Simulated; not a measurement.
# Mg2Ni3Se5: one candidate of a structure search, part 2 of 3

Where does this trial cell of Mg2Ni3Se5 go when cell and atoms are let free?

DFT PBE, scalar-relativistic, plane waves, PAW. Earlier steps stand in the parts before.

## (3) Coarse relaxation

input.yaml, as its differences from that of step 2:

```diff
@@ -32 +32,6 @@
   spin_polarized: true
+relax:
+  adjacent_minimum: "off"
+  f_tol: 0.04
+  max_steps: 70
+  cell: { stress_tol: 0.4 }
```

Command:

```bash
$ dft run input.yaml --threads 4 --pin off --max-ram 8192MiB --backend cpu --events-out ev --progress --plain --runs-dir out
```

The log of the run:

```text
Warning: RAYON_NUM_THREADS=4 ignored (pool sized by the plan → 4); use --threads N
basis.fft_grid_basis auto: the FFT boxes are laid along the combinations [[1, 0, 1], [0, 1, 1], [0, 0, 1]] of the cell's own vectors, 3.873, 3.873 and 13.965 Å long. The dense box has 27×27×96 points. Along the cell's own vectors, as sized, it would have 96×96×96, 12.64 times as many. Of the 16 symmetry operations that the crystal satisfies within crystal.symmetry.tolerance (time reversal apart; of a slab, those that keep its plane) the dense box along the cell's own vectors carries 16, and the one as laid loses 12 of those. basis.fft_grid_basis: typed keeps the cell's own vectors: state it where this run's energies or levels are differenced outside the engine with another run's, or held beside a run that keeps those vectors.
Engine: dft, x86_64-unknown-linux-gnu
[... 5 set-up lines as earlier in the session ...]
  parameter kappa = 0.804
  parameter beta = 0.06672455060314922
  exchange = pbe_x(kappa = kappa, mu = beta*pi^2/3)
  correlation = pbe_c(beta = beta)
Crystal: 10 atoms, lattice volume = 205.421 Å³
Basis set: ecut = 420 eV, 4049 PW (Γ), FFT grids on a1+a3, a2+a3, a3, exchange–correlation on 54×54×192 points (8 copies of the dense FFT grid, shifted against one another)
Bands: 96, of which v1, the nominal top of the filled ones, is band 77 counted from 1 (76 counted from 0)
Symmetry: 16 space group operations
Space group: I4/mmm (ITA 139), of the structure as read, at distance tolerance 5.9e-5 Å
Magnetic group: BNS 139.531 (UNI 1191), of the structure as read, at distance tolerance 5.9e-5 Å
k-points: 30 of 216
Non-local potential: Mg, projectors of the file, l = 0: 3, l = 1: 2, l = 2: 1
Non-local potential: Ni, projectors of the file, l = 0: 3, l = 1: 2, l = 2: 3, l = 3: 1
Non-local potential: Se, projectors of the file, l = 0: 2, l = 1: 2, l = 2: 3, l = 3: 1
PAW form: soft (Blöchl's): semilocal exchange-correlation on the pseudo side does not see the compensation charge
PAW one-centre angular grid: Mg, 110 points (default); XC on 64 Gauss nodes
PAW one-centre angular grid: Ni, 590 points (default); XC on 64 Gauss nodes
PAW one-centre angular grid: Se, 590 points (default); XC on 64 Gauss nodes
Initial density: superposition of atomic densities (chi_scale 0.1, normalization cell, long waves 85 % of neutral atoms (reshape's long-wave potential 1.85 eV rms, cloud 2.61 Å wide))
Starting moments: Σ|m| = 6 μB on 3 of 10 sites
Initial wavefunctions: pseudopotential atomic-orbital guess
Functional: x = pbe(κ = 0.804, μ = 0.2195149727645171), c = pbe(β = 0.06672455060314922)
SCF iter   1: F=—  HF=-48728.650788 eV  |F-HF|=—  |Δ(HF+E_count)|=         —  Δρ=2.23e-1 (↑3.53e-2 ↓2.23e-1)  dr2=1.02e2  dr2_m=2.02e1  M=0.389 μB ∫|m|=0.619 μB  β_m=0.30  ethr=3.10e-3  ⟨swp⟩=5.9  Hψ=19769  notcnv=0  defer=44
preconditioner: auto → Kerker (q_TF=auto, 2.600 Å⁻¹)  [metal: Δε(μ)=0.006 eV  Ē_g=9.838 eV  σ=0.100 eV  W_gap=0.03  n_scr=62 (ndim 8)  ℏωp=20.7 eV  f_vac=0.000  D(μ)=4.41/eV (n_scr^D=24)]
spin=Collinear: Kerker preconditioning applied to the charge; magnetization (m = ρ↑ − ρ↓) channel mixes plain (no charge-response kernel on spin).
SCF iter   2: F=—  HF=-48717.142822 eV  |F-HF|=—  |Δ(HF+E_count)|=    1.15e1  Δρ=7.18e-2 (↑7.18e-2 ↓3.43e-2)  dr2=1.15e1  dr2_m=1.84e0  M=4.840 μB ∫|m|=4.891 μB  β_m=0.30  ethr=3.10e-3  ⟨swp⟩=3.9  Hψ=13167  notcnv=0  defer=695
SCF iter   3: F=—  HF=-48715.561903 eV  |F-HF|=—  |Δ(HF+E_count)|=    1.58e0  Δρ=7.87e-2 (↑4.65e-2 ↓7.87e-2)  dr2=4.69e0  dr2_m=6.92e0  M=2.924 μB ∫|m|=2.995 μB  β_m=0.30  ethr=3.10e-3  ⟨swp⟩=2.5  Hψ=11577  notcnv=0  defer=677
Mixer restart at iter 3: flushing history
spin-set hold released at iteration 3 (the charge has settled, or the pull on large starting moments outlasts its swing): the magnetisation degrees of freedom join the quasi-Newton model from the next iteration; the mixer history was flushed
SCF iter   4: F=—  HF=-48715.530850 eV  |F-HF|=—  |Δ(HF+E_count)|=   3.11e-2  Δρ=4.06e-2 (↑4.06e-2 ↓4.06e-2)  dr2=3.79e0  dr2_m=2.36e0  M=3.499 μB ∫|m|=3.548 μB  β_m=0.42  ethr=3.04e-3  ⟨swp⟩=2.0  Hψ=7398  notcnv=0  defer=673
SCF iter   5: F=—  HF=-48716.236798 eV  |F-HF|=—  |Δ(HF+E_count)|=   7.06e-1  Δρ=7.49e-2 (↑2.97e-2 ↓7.49e-2)  dr2=1.47e1  dr2_m=2.45e0  M=3.152 μB ∫|m|=3.230 μB  β_m=0.29  ethr=2.46e-3  ⟨swp⟩=2.4  Hψ=9927  notcnv=0  defer=673  recentre
SCF iter   6: F=—  HF=-48715.846421 eV  |F-HF|=—  |Δ(HF+E_count)|=   3.90e-1  Δρ=5.51e-2 (↑1.89e-2 ↓5.51e-2)  dr2=6.56e0  dr2_m=1.90e0  M=2.447 μB ∫|m|=2.540 μB  β_m=0.28  ethr=2.46e-3  ⟨swp⟩=2.4  Hψ=8176  notcnv=0  defer=669
SCF iter   7: F=—  HF=-48715.647477 eV  |F-HF|=—  |Δ(HF+E_count)|=   1.99e-1  Δρ=1.11e-2 (↑5.00e-3 ↓1.11e-2)  dr2=5.88e-1  dr2_m=2.49e-2  M=3.231 μB ∫|m|=3.271 μB  β_m=0.47  ethr=2.46e-3  ⟨swp⟩=2.0  Hψ=6192  notcnv=0  defer=669
SCF iter   8: F=—  HF=-48715.659064 eV  |F-HF|=—  |Δ(HF+E_count)|=   1.16e-2  Δρ=1.28e-2 (↑5.91e-3 ↓1.28e-2)  dr2=1.05e0  dr2_m=2.74e-2  M=3.156 μB ∫|m|=3.195 μB  β_m=0.46  ethr=3.82e-4  ⟨swp⟩=2.0  Hψ=7289  notcnv=0  defer=664
SCF iter   9: F=—  HF=-48715.648065 eV  |F-HF|=—  |Δ(HF+E_count)|=   1.10e-2  Δρ=1.35e-2 (↑5.46e-3 ↓1.35e-2)  dr2=1.04e0  dr2_m=3.49e-2  M=3.016 μB ∫|m|=3.056 μB  β_m=0.25  ethr=3.82e-4  ⟨swp⟩=1.4  Hψ=5235  notcnv=0  defer=664
SCF iter  10: F=—  HF=-48715.622365 eV  |F-HF|=—  |Δ(HF+E_count)|=   2.57e-2  Δρ=5.85e-3 (↑1.63e-3 ↓5.85e-3)  dr2=1.98e-1  dr2_m=1.04e-2  M=2.941 μB ∫|m|=2.982 μB  β_m=0.28  ethr=3.82e-4  ⟨swp⟩=1.5  Hψ=5186  notcnv=0  defer=664
SCF iter  11: F=—  HF=-48715.618132 eV  |F-HF|=—  |Δ(HF+E_count)|=   4.23e-3  Δρ=3.25e-3 (↑1.27e-3 ↓3.25e-3)  dr2=7.76e-2  dr2_m=3.45e-3  M=2.877 μB ∫|m|=2.918 μB  β_m=0.31  ethr=1.28e-4  ⟨swp⟩=1.1  Hψ=5968  notcnv=0  defer=667
SCF iter  12: F=—  HF=-48715.616797 eV  |F-HF|=—  |Δ(HF+E_count)|=   1.34e-3  Δρ=1.29e-3 (↑9.29e-4 ↓1.29e-3)  dr2=4.85e-3  dr2_m=1.75e-3  M=2.745 μB ∫|m|=2.785 μB  β_m=0.42  ethr=5.04e-5  ⟨swp⟩=1.1  Hψ=5225  notcnv=0  defer=664
SCF iter  13: F=—  HF=-48715.619084 eV  |F-HF|=—  |Δ(HF+E_count)|=   2.29e-3  Δρ=2.13e-3 (↑1.26e-3 ↓2.13e-3)  dr2=2.50e-2  dr2_m=1.31e-3  M=2.603 μB ∫|m|=2.643 μB  β_m=0.49  ethr=3.15e-6  ⟨swp⟩=2.0  Hψ=8491  notcnv=0  defer=666
SCF iter  14: F=—  HF=-48715.621459 eV  |F-HF|=—  |Δ(HF+E_count)|=   2.37e-3  Δρ=1.95e-3 (↑4.98e-4 ↓1.95e-3)  dr2=1.06e-2  dr2_m=2.04e-3  M=2.411 μB ∫|m|=2.451 μB  β_m=0.74  ethr=3.15e-6  ⟨swp⟩=2.0  Hψ=7596  notcnv=0  defer=666
SCF iter  15: F=—  HF=-48715.622795 eV  |F-HF|=—  |Δ(HF+E_count)|=   1.34e-3  Δρ=1.90e-3 (↑6.34e-4 ↓1.90e-3)  dr2=7.16e-3  dr2_m=2.64e-3  M=2.303 μB ∫|m|=2.344 μB  β_m=0.57  ethr=3.15e-6  ⟨swp⟩=2.0  Hψ=8282  notcnv=0  defer=667
SCF iter  16: F=—  HF=-48715.624129 eV  |F-HF|=—  |Δ(HF+E_count)|=   1.33e-3  Δρ=2.57e-3 (↑7.06e-4 ↓2.57e-3)  dr2=1.07e-2  dr2_m=4.16e-3  M=2.170 μB ∫|m|=2.211 μB  β_m=0.94  ethr=3.15e-6  ⟨swp⟩=2.0  Hψ=9019  notcnv=0  defer=669
SCF iter  17: F=—  HF=-48715.625564 eV  |F-HF|=—  |Δ(HF+E_count)|=   1.43e-3  Δρ=3.94e-3 (↑1.13e-3 ↓3.94e-3)  dr2=4.31e-2  dr2_m=6.04e-3  M=2.135 μB ∫|m|=2.175 μB  β_m=0.07  ethr=3.15e-6  ⟨swp⟩=2.0  Hψ=9871  notcnv=0  defer=669  recentre
SCF iter  18: F=—  HF=-48715.624106 eV  |F-HF|=—  |Δ(HF+E_count)|=   1.46e-3  Δρ=1.16e-3 (↑1.06e-3 ↓1.16e-3)  dr2=4.11e-4  dr2_m=2.27e-3  M=2.162 μB ∫|m|=2.203 μB  β_m=0.98  ethr=3.15e-6  ⟨swp⟩=2.0  Hψ=7788  notcnv=0  defer=669
SCF iter  19: F=—  HF=-48715.623676 eV  |F-HF|=—  |Δ(HF+E_count)|=   4.29e-4  Δρ=2.84e-3 (↑5.64e-4 ↓2.84e-3)  dr2=1.13e-2  dr2_m=4.95e-3  M=2.226 μB ∫|m|=2.266 μB  β_m=0.98  ethr=2.67e-7  ⟨swp⟩=2.2  Hψ=10007  notcnv=0  defer=669
SCF iter  20: F=—  HF=-48715.627553 eV  |F-HF|=—  |Δ(HF+E_count)|=   3.88e-3  Δρ=3.77e-3 (↑6.03e-4 ↓3.77e-3)  dr2=3.22e-2  dr2_m=6.02e-3  M=1.994 μB ∫|m|=2.036 μB  β_m=0.26  ethr=2.67e-7  ⟨swp⟩=2.4  Hψ=10206  notcnv=0  defer=669
SCF iter  21: F=—  HF=-48715.628157 eV  |F-HF|=—  |Δ(HF+E_count)|=   6.04e-4  Δρ=1.83e-3 (↑6.15e-4 ↓1.83e-3)  dr2=9.50e-3  dr2_m=1.50e-3  M=1.911 μB ∫|m|=1.951 μB  β_m=0.79  ethr=2.67e-7  ⟨swp⟩=2.5  Hψ=10331  notcnv=0  defer=669
SCF iter  22: F=—  HF=-48715.628144 eV  |F-HF|=—  |Δ(HF+E_count)|=   1.31e-5  Δρ=2.63e-3 (↑8.92e-4 ↓2.63e-3)  dr2=1.39e-2  dr2_m=3.87e-3  M=1.705 μB ∫|m|=1.736 μB  β_m=0.89  ethr=2.67e-7  ⟨swp⟩=2.5  Hψ=10688  notcnv=0  defer=669
SCF iter  23: F=—  HF=-48715.628995 eV  |F-HF|=—  |Δ(HF+E_count)|=   8.51e-4  Δρ=7.00e-4 (↑2.25e-4 ↓7.00e-4)  dr2=1.79e-3  dr2_m=1.61e-4  M=1.822 μB ∫|m|=1.857 μB  β_m=0.87  ethr=2.67e-7  ⟨swp⟩=2.5  Hψ=10510  notcnv=0  defer=669
SCF iter  24: F=—  HF=-48715.628656 eV  |F-HF|=—  |Δ(HF+E_count)|=   3.39e-4  Δρ=9.71e-4 (↑4.02e-4 ↓9.71e-4)  dr2=2.07e-3  dr2_m=6.30e-4  M=1.874 μB ∫|m|=1.911 μB  β_m=0.60  ethr=2.67e-7  ⟨swp⟩=2.0  Hψ=8464  notcnv=0  defer=669
SCF iter  25: F=—  HF=-48715.628735 eV  |F-HF|=—  |Δ(HF+E_count)|=   7.83e-5  Δρ=5.80e-4 (↑3.01e-4 ↓5.80e-4)  dr2=2.58e-4  dr2_m=3.54e-4  M=1.765 μB ∫|m|=1.797 μB  β_m=0.57  ethr=2.67e-7  ⟨swp⟩=2.5  Hψ=9922  notcnv=0  defer=669
SCF iter  26: F=—  HF=-48715.628925 eV  |F-HF|=—  |Δ(HF+E_count)|=   1.90e-4  Δρ=9.33e-5 (↑9.33e-5 ↓9.09e-5)  dr2=2.43e-5  dr2_m=1.37e-5  M=1.825 μB ∫|m|=1.859 μB  β_m=0.67  ethr=1.67e-7  ⟨swp⟩=2.1  Hψ=10070  notcnv=0  defer=669
SCF iter  27: F=—  HF=-48715.628927 eV  |F-HF|=—  |Δ(HF+E_count)|=   2.59e-6  Δρ=1.40e-4 (↑2.72e-5 ↓1.40e-4)  dr2=5.63e-5  dr2_m=7.16e-6  M=1.814 μB ∫|m|=1.848 μB  β_m=0.67  ethr=1.58e-8  ⟨swp⟩=2.0  Hψ=9484  notcnv=0  defer=669
SCF iter  28: F=—  HF=-48715.628926 eV  |F-HF|=—  |Δ(HF+E_count)|=   9.05e-7  Δρ=1.01e-4 (↑3.16e-5 ↓1.01e-4)  dr2=3.37e-5  dr2_m=3.09e-6  M=1.817 μB ∫|m|=1.851 μB  β_m=0.84  ethr=1.58e-8  ⟨swp⟩=1.5  Hψ=5447  notcnv=0  defer=669
SCF iter  29: F=—  HF=-48715.628925 eV  |F-HF|=—  |Δ(HF+E_count)|=   1.33e-6  Δρ=3.20e-5 (↑1.37e-5 ↓3.20e-5)  dr2=2.20e-6  dr2_m=5.61e-7  M=1.816 μB ∫|m|=1.850 μB  β_m=0.80  ethr=1.58e-8  ⟨swp⟩=2.0  Hψ=6196  notcnv=0  defer=669
SCF iter  30: F=—  HF=-48715.628925 eV  |F-HF|=—  |Δ(HF+E_count)|=   7.44e-8  Δρ=1.64e-5 (↑1.19e-5 ↓1.64e-5)  dr2=1.52e-6  dr2_m=8.55e-8  M=1.817 μB ∫|m|=1.851 μB  β_m=0.90  ethr=1.43e-9  ⟨swp⟩=2.0  Hψ=8833  notcnv=0  defer=669
SCF iter  31: F=—  HF=-48715.628925 eV  |F-HF|=—  |Δ(HF+E_count)|=   2.39e-8  Δρ=6.10e-6 (↑5.22e-6 ↓6.10e-6)  dr2=1.97e-7  dr2_m=5.83e-9  M=1.817 μB ∫|m|=1.851 μB  β_m=0.86  ethr=9.87e-10  ⟨swp⟩=1.2  Hψ=5115  notcnv=0  defer=669
SCF iter  32: F=—  HF=-48715.628925 eV  |F-HF|=—  |Δ(HF+E_count)|=   4.43e-9  Δρ=5.44e-6 (↑1.74e-6 ↓5.44e-6)  dr2=1.01e-7  dr2_m=7.64e-9  M=1.817 μB ∫|m|=1.851 μB  β_m=0.82  ethr=1.28e-10  ⟨swp⟩=2.0  Hψ=7778  notcnv=0  defer=669
iter 33 did not close the SCF: its close was put off until two iterations running show no level that it waits for move by more than its bar (scf_convergence_deferred on its scf_iter line)
SCF iter  33: F=-48715.628925 eV  HF=-48715.628925 eV  |F-HF|=4.51e-8  |Δ(HF+E_count)|=  6.48e-10  Δρ=3.55e-6 (↑1.93e-6 ↓3.55e-6)  dr2=4.78e-8  dr2_m=3.37e-9  M=1.817 μB ∫|m|=1.851 μB  β_m=0.80  ethr=6.49e-11  ⟨swp⟩=11.0  Hψ=26888  notcnv=0
iter 34 did not close the SCF: its close was put off until two iterations running show no level that it waits for move by more than its bar (scf_convergence_deferred on its scf_iter line)
SCF iter  34: F=-48715.628925 eV  HF=-48715.628925 eV  |F-HF|=2.56e-8  |Δ(HF+E_count)|=  6.62e-10  Δρ=2.16e-6 (↑1.32e-6 ↓2.16e-6)  dr2=2.61e-8  dr2_m=5.01e-10  M=1.817 μB ∫|m|=1.851 μB  β_m=0.65  ethr=3.10e-11  ⟨swp⟩=2.6  Hψ=15933  notcnv=0
SCF iter  35: F=-48715.628925 eV  HF=-48715.628925 eV  |F-HF|=2.89e-8  |Δ(HF+E_count)|=  4.51e-10  Δρ=2.17e-6 (↑1.33e-6 ↓2.17e-6)  dr2=2.98e-8  dr2_m=4.54e-10  M=1.817 μB ∫|m|=1.851 μB  ethr=1.69e-11  ⟨swp⟩=2.3  Hψ=14465  notcnv=0
SCF 1 converged in 35 iterations: F = -48715.628925 eV  dr2 = 2.98e-8
relax step   1: F+E_penalty+E_count = -48715.62892492 eV  Δ(F+E_penalty+E_count) = +0.000e0 eV  max|allowed force component| = 8.134e-1 eV/Å  Δτ_max = 0.0000 Å  P = -8.558 GPa  Ω = 205.421 Å³  (35 SCF iters, dr2 threshold 1.00e-7 eV, accepted)
[... 36 lines left out ...]
relax step   2: F+E_penalty+E_count = -48717.05558236 eV  Δ(F+E_penalty+E_count) = -1.427e0 eV  max|allowed force component| = 9.223e-1 eV/Å  Δτ_max = 0.1562 Å  P = -0.917 GPa  Ω = 176.962 Å³  energy of the carried Pulay correction = +3.803e-3 eV  (25 SCF iters, dr2 threshold 1.00e-6 eV, accepted)
[... 30 lines left out ...]
relax step   3: F+E_penalty+E_count = -48717.07102893 eV  Δ(F+E_penalty+E_count) = -1.545e-2 eV  max|allowed force component| = 9.383e-1 eV/Å  Δτ_max = 0.1953 Å  P = +3.253 GPa  Ω = 171.492 Å³  energy of the carried Pulay correction = +4.600e-3 eV  (19 SCF iters, dr2 threshold 1.00e-6 eV, accepted)
[... 28 lines left out ...]
relax step   4: F+E_penalty+E_count = -48717.18200772 eV  Δ(F+E_penalty+E_count) = -1.110e-1 eV  max|allowed force component| = 2.083e-1 eV/Å  Δτ_max = 0.0839 Å  P = -0.443 GPa  Ω = 176.989 Å³  energy of the carried Pulay correction = +3.799e-3 eV  (19 SCF iters, dr2 threshold 1.00e-6 eV, accepted)
[... 28 lines left out ...]
relax step   5: F+E_penalty+E_count = -48717.18768138 eV  Δ(F+E_penalty+E_count) = -5.674e-3 eV  max|allowed force component| = 2.796e-2 eV/Å  Δτ_max = 0.0239 Å  P = +0.054 GPa  Ω = 176.254 Å³  energy of the carried Pulay correction = +3.905e-3 eV  (17 SCF iters, dr2 threshold 1.00e-6 eV, accepted)
[... 19 lines left out ...]
relax step   6: F+E_penalty+E_count = -48717.18257112 eV  Δ(F+E_penalty+E_count) = +5.110e-3 eV  max|allowed force component| = 2.790e-2 eV/Å  Δτ_max = 0.0000 Å  P = +0.062 GPa  Ω = 176.254 Å³  stress off target by 1.54e-1 GPa  SCF on the basis re-selected at this cell (its energy is not comparable with the rows above)  (11 SCF iters)
basis re-selected at this cell: Δ(F+E_penalty+E_count) = +5.110e-3 eV, ΔP = +0.009 GPa vs the last step (what re-selecting the basis moved, of the pressure what is left beyond the Pulay correction that the steps carried, after the strain that the cell walked since its last selection, with what the two solves' SCF thresholds leave and, on support functions, any second-order correction that the steps lacked; it is no measure of the basis error at this ecutwfc). The dense FFT grid was sized anew with the basis: this SCF ran on 25×25×90 points, the steps before it on 27×27×96, so part of this shift can come from that change (see relax.cell in the input reference). This SCF's stress stands 1.54e-1 GPa from its target on what of the cell is left free (relax.cell.stress_tol is 4.00e-1 GPa) and its largest allowed force component is 2.79e-2 eV/Å (relax.f_tol is 4.00e-2 eV/Å): within both
SCF converged after 11 iterations
Magnetization: 0.0001 μB (77.0001 up, 76.9999 down)
Absolute magnetization: 0.0001 μB (∫|ρ↑−ρ↓|, with the PAW one-centre terms)
Spin contamination: 0.0000 ħ² per cell (⟨S²⟩ above its minimum at these occupations)
Per-site moments (μB) at R_I (Å): [(-2.267107913228304e-8, 1.0722629681070683), (-2.267107905267613e-8, 1.0722629681070681), (4.3562247119353105e-5, 1.0345873053420338), (4.356224712005055e-5, 1.034587305342036), (7.56026975032172e-8, 0.9632211676217369), (1.7157456691458793e-6, 1.0503443876491574), (1.7157456694326088e-6, 1.0503443876491587), (4.182414802257314e-6, 0.9632211676217369), (-3.0947856491735324e-6, 1.0345873053420338), (4.182414802130806e-6, 0.963221167621738)]
Free energy (F): -48717.182571 eV
Harris-Foulkes:  -48717.182571 eV  (|F-HF|=5.47e-9)
Internal energy: -48717.155494 eV  (E = F + TS)
E sigma→0 (E₀):  -48717.169033 eV
Entropy (-TS):   -0.027077 eV (-2.708 meV/atom)
Fermi energy:    11.271999 eV
--- Per-component energies (eV) ---
  E_band       = -3504.688471
  E_kinetic    = 1597.958680
  E_local      = -29848.297433  (includes V_loc(G=0)·N_el)
  E_nonlocal   = -853.895929
  E_hartree    = 13535.666158
  E_xc         = -832.444642
  E_vxc        = -892.775028  (∫ρ·V_xc dr)
  E_paw        = -15053.582890  (= ΣΔE_a)
  E_vpaw       = -579.003141  (= ΣTr[D̂ρ^β])
  E_aug_tail   = -0.001432  (compensation charges beyond the density's cutoff)
  E_ewald      = -17262.558005
  E_smearing   = -0.027077  (= −TS)
  E_closure    = -0.000000  (closes the sum)
  Σ components = -48717.182571   (vs F -48717.182571, Δ=0.00e0)
--- Forces (eV/Å), atoms counted from 1 ---
  atom   1  Mg     0.00000000     0.00000000     0.02790297
  atom   2  Mg     0.00000000     0.00000000    -0.02790297
  atom   3  Ni     0.00000000    -0.00000000    -0.00445899
  atom   4  Ni     0.00000000    -0.00000000     0.00445899
  atom   5  Ni    -0.00000000     0.00000000     0.00000000
  atom   6  Se     0.00000000     0.00000000     0.00598965
  atom   7  Se     0.00000000     0.00000000    -0.00598965
  atom   8  Se     0.00000000     0.00000000    -0.01299172
  atom   9  Se    -0.00000000     0.00000000     0.00000000
  atom  10  Se     0.00000000     0.00000000     0.01299172
  max |Σ_I F_I| component: 1.39e-17 eV/Å
--- Stress (GPa, compression-positive) ---
        0.016862       0.000000       0.000000
        0.000000       0.016862       0.000000
        0.000000      -0.000000       0.153666
  P = ⅓ Tr σ = 0.0625 GPa (0.625 kbar)
--- Band table (eV; the first three rows and the last of 60) ---
  k-point 0 ↑: bands = ["-91.8271", "-91.2772", "-91.2772", "-65.0964", "-65.0963", "-52.4223", "-52.1521", "-52.1521", "-51.7331", "-51.7331", "-51.7331", "-51.7331", "-51.6428", "-51.6428", "-36.9622", "-36.9609", "-36.9459", "-36.9459", "-36.9443", "-36.7281", "-36.7281", "-36.7265", "-36.7265", "-36.6991", "-36.6991", "-36.6991", "-36.6991", "-36.6981", "-36.6975", "-36.2686", "-36.2686", "-36.2552", "-36.2552", "-36.2550", "-36.2550", "-36.2455", "-36.2454", "-36.2369", "-36.2368", "-31.8714", "-31.8692", "-31.8414", "-31.8414", "-31.8406", "-31.8406", "-3.4844", "-2.8527", "-2.8088", "-1.9863", "-1.6376", "5.5825", "6.0180", "7.3101", "7.5238", "8.3672", "8.3672", "8.4999", "8.4999", "8.8456", "8.8456", "9.1320", "9.1320", "9.1642", "9.5724", "9.5943", "9.7045", "9.9371", "9.9622", "10.2894", "10.3321", "10.3321", "10.3783", "10.5636", "10.5636", "10.5689", "10.5689", "10.7321", "10.8462", "10.8462", "11.0909", "12.8595", "12.8880", "13.7812", "14.6460", "15.8956", "16.1990", "16.3508", "17.5005", "17.9755", "17.9985", "18.4166", "18.7951", "18.7951", "20.4240", "20.5672", "20.5672"]
[... 3 lines left out ...]
--- Relaxed structure (5 steps of the walk, 5 accepted, 1 SCFs on fresh bases) ---
  F+E_penalty+E_count = -48717.18257112 eV   max|allowed force component| = 2.790e-2 eV/Å   (the final SCF, on the basis selected at the relaxed cell)
  cell:  # Å, volume = 176.2545 Å³
    - [-1.836383717771122, 1.836383717771122, 13.06631865907075]
    - [1.836383717771122, -1.836383717771122, 13.06631865907075]
    - [1.836383717771122, 1.836383717771122, -13.06631865907075]
  atoms:
    - { symbol: Mg, position: [0.19767404067586855, 0.19767404067586855, 1.2897468418902228e-33] }
    - { symbol: Mg, position: [0.8023259593241316, 0.8023259593241316, 1.4156820379867176e-33] }
    - { symbol: Ni, position: [0.5959754044974127, 0.5959754044974127, 6.248459969303258e-35] }
    - { symbol: Ni, position: [0.40402459550258735, 0.40402459550258735, 1.2504175735875019e-37] }
    - { symbol: Ni, position: [4.053794239107794e-19, 4.0537942391077934e-19, 2.1084670610848297e-35] }
    - { symbol: Se, position: [0.6934125438724104, 0.6934125438724104, -9.609792100804169e-34] }
    - { symbol: Se, position: [0.30658745612758964, 0.30658745612758964, -1.079827989048429e-33] }
    - { symbol: Se, position: [0.9106450072356109, 0.9106450072356109, 2.380042980042473e-34] }
    - { symbol: Se, position: [0.5000000000000001, 0.5000000000000001, 1.1288530581553453e-34] }
    - { symbol: Se, position: [0.08935499276438919, 0.08935499276438919, 3.030470942392704e-35] }
--- Löwdin populations: 10 sites ---
  site symbol       q [e]    m [muB]
     0     Mg      8.5674    -0.0000
     1     Mg      8.5674    -0.0000
     2     Ni     17.4740     0.0000
     3     Ni     17.4740     0.0000
     4     Ni     17.4340    -0.0000
     5     Se     17.1710     0.0000
     6     Se     17.1710     0.0000
     7     Se     16.4971     0.0000
     8     Se     16.3108    -0.0000
     9     Se     16.4971     0.0000
  spilling = 0.005430 (of n_electrons = 154.000000)
```

It took 10 min on 4 threads of Intel Xeon at 2.50GHz (Skylake/Cascade Lake), shared host; peak memory 1.3 GiB.

The steps of the relaxation:

```
step  E - E(step 1) (eV/cell)  largest force component (eV/Å)  pressure (GPa)  volume (Å³)
   1                   0.0000                          0.8134           -8.56       205.42
   2                  -1.4267                          0.9223           -0.92       176.96
   3                  -1.4421                          0.9383            3.25       171.49
   4                  -1.5531                          0.2083           -0.44       176.99
   5                  -1.5588                          0.0280            0.05       176.25
   6                  -1.5536                          0.0279            0.06       176.25
```

Step 1 is the start. Step 6 repeats the geometry before it on a plane-wave basis chosen anew for that cell, so its energy need not be comparable with the rows above.

Lengths and angles in the start's conventional setting:

|  | before | after | change |
| --- | --- | --- | --- |
| a (Å) | 3.873 | 3.673 | -5.2 % |
| b (Å) | 3.873 | 3.673 | -5.2 % |
| c (Å) | 27.387 | 26.133 | -4.6 % |
| volume (Å³/atom) | 20.54 | 17.63 | -14.2 % |
| shortest distance (Å) | 2.739 | 2.335 | -14.7 % |
| space group (0.01 Å) | I4/mmm | I4/mmm | same |

Forces and stress were held to the start's 16 operations: a distortion of lower symmetry was not tested.

Site by site:

| atom | Löwdin electrons |
| --- | --- |
| Mg1 | 8.57 |
| Mg2 | 8.57 |
| Ni3 | 17.47 |
| Ni4 | 17.47 |
| Ni5 | 17.43 |
| Se6 | 17.17 |
| Se7 | 17.17 |
| Se8 | 16.50 |
| Se9 | 16.31 |
| Se10 | 16.50 |

The Löwdin counts miss 0.84 of the 154 electrons, which the atomic orbitals do not span, so they are no charges.

(Continued in part 3 of 3.)
